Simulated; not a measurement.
# RbPO4: one candidate structure, part 2 of 2

Where does RbPO4 go from the start given, structure listed in a database for this formula (I-42d, No. 122)?

DFT PBE, scalar-relativistic, plane waves, PAW. Earlier steps stand in the parts before.

### 4 Changed: dispersion d3bjatm

Contents of input.yaml:

```yaml
crystal:
  lattice:
    - [-4.0087697829, 4.0087697829, 3.8636762958]
    - [4.0087697829, -4.0087697829, 3.8636762958]
    - [4.0087697829, 4.0087697829, -3.8636762958]
  atoms:
    - { symbol: Rb, position: [0.25, 0.75, 0.5] }
    - { symbol: Rb, position: [0.5, 0.5, 0.0] }
    - { symbol: P, position: [0.75, 0.25, 0.5] }
    - { symbol: P, position: [0.0, 0.0, 0.0] }
    - { symbol: O, position: [0.62093869, 0.9738851151, 0.3530845164], spin: 0.41 }
    - { symbol: O, position: [0.12906131, 0.9821458264, 0.8529464251], spin: 0.41 }
    - { symbol: O, position: [0.6208005987, 0.2678541736, 0.6469154836], spin: 0.41 }
    - { symbol: O, position: [0.1291994013, 0.2761148849, 0.1470535749], spin: 0.41 }
    - { symbol: O, position: [0.7321458264, 0.37906131, 0.3529464251], spin: 0.41 }
    - { symbol: O, position: [0.0178541736, 0.8708005987, 0.1469154836], spin: 0.41 }
    - { symbol: O, position: [0.0261148849, 0.3791994013, 0.6470535749], spin: 0.41 }
    - { symbol: O, position: [0.7238851151, 0.87093869, 0.8530845164], spin: 0.41 }
basis:
  ecutwfc: 420
kpoints:
  mp_grid: { grid: [6, 6, 6] }
hamiltonian:
  xc: pbe
  dispersion: d3bjatm
scf:
  occupations: { method: gaussian, width: 0.01 }
output:
  forces: true
  eigenvalues: true
  stress: true
magnetization:
  spin_polarized: true
```

Launch:

```
$ dft run input.yaml --threads 1 --pin off --max-ram 2560MiB --backend cpu --events-out ev --progress --plain --runs-dir out
```

What it wrote (excerpt; [...] marks lines left out):

```text
Warning: RAYON_NUM_THREADS=1 ignored (pool sized by the plan → 1); use --threads N
[...]
Pseudopotentials: kind: paw
Pseudopotential: Rb, paw, valence charge 9, recommended cutoff 420 eV (normal), Rb.paw
Pseudopotential: P, paw, valence charge 5, recommended cutoff 420 eV (normal), P.paw
Pseudopotential: O, paw, valence charge 6, recommended cutoff 420 eV (normal), O.paw
Functional definition: PBE
[...]
Crystal: 12 atoms, lattice volume = 248.361 Å³
Basis set: ecut = 420 eV, 4873 PW (Γ), exchange–correlation on 96×96×96 points (8 copies of the dense FFT grid, shifted against one another)
Bands: 52, of which v1, the nominal top of the filled ones, is band 38 counted from 1 (37 counted from 0)
Symmetry: 8 space group operations
Space group: I-42d (ITA 122), of the structure as read, at distance tolerance 6.3e-5 Å
Magnetic group: BNS 122.333 (UNI 993), of the structure as read, at distance tolerance 6.3e-5 Å
[...]
Absolute magnetization: 4.3413 μB (∫|ρ↑−ρ↓|, with the PAW one-centre terms)
Spin contamination: 0.0159 ħ² per cell (⟨S²⟩ above its minimum at these occupations)
[...]
Free energy (F): -12585.730935 eV
[...]
E sigma→0 (E₀):  -12585.730935 eV
Fermi energy:    0.541324 eV
[...]
--- Forces (eV/Å), atoms counted from 1 ---
  atom   1  Rb     0.00000000    -0.00000000     0.00000000
  atom   2  Rb     0.00000000     0.00000000     0.00000000
  atom   3  P      0.00000000    -0.00000000     0.00000000
  atom   4  P      0.00000000     0.00000000     0.00000000
  atom   5  O      0.00050048    -0.00010517     0.00925139
  atom   6  O      0.00050048     0.00010517    -0.00925139
  atom   7  O     -0.00050048     0.00010517     0.00925139
  atom   8  O     -0.00050048    -0.00010517    -0.00925139
[...]
--- Stress (GPa, compression-positive) ---
       -0.811357      -0.000000       0.000000
       -0.000000      -0.811357       0.000000
       -0.000000       0.000000      -0.695888
  P = ⅓ Tr σ = -0.7729 GPa (-7.729 kbar)
--- Band table (eV; the first three rows and the last of 60) ---
[...]
```

Wall time 2.2 min (1 thread of Arm Neoverse V2, shared host); peak memory 0.8 GiB.

```csv
run,ending,energy change,pressure (GPa),gap (eV),abs. moment (μB),force (eV/Å),cycles,time
step 3,converged,0,0.0,0.22,4.34,0.00,-,12 min
variant,converged,-99.4 meV/atom (offset of the dispersion model),-0.8,0.22,4.34,0.01,14,2.2 min
```

Changing the dispersion term moves the energy by -99.4 meV/atom, and the pressure goes from 0.0 to -0.8 GPa. The dispersion term adds attraction between atoms and pulls the pressure down.

### 5 Results

The summary covers parts 1 to 2. Changes of volume or cell count from the first structure of part 1.

Formation energies count from the elements, computed with the same settings in runs not shown here.

```
                          quantity                                                                      value
               cell (conventional)  a = 8.018 Å, b = 8.018 Å, c = 7.727 Å, α = 90.00°, β = 90.00°, γ = 90.00°
                       space group                                                         I4_1/amd (No. 141)
                            volume                                                              20.70 Å³/atom
                   gap on the mesh                                                                    0.22 eV
formation energy from the elements                                                             -1.562 eV/atom
                    largest moment                                                                    0.37 μB
```

The structure ended in another space group than at the start: I-42d to I4_1/amd. With -1.56 eV/atom it lies under the elements, which doesn't yet make it stable against other compounds of them.
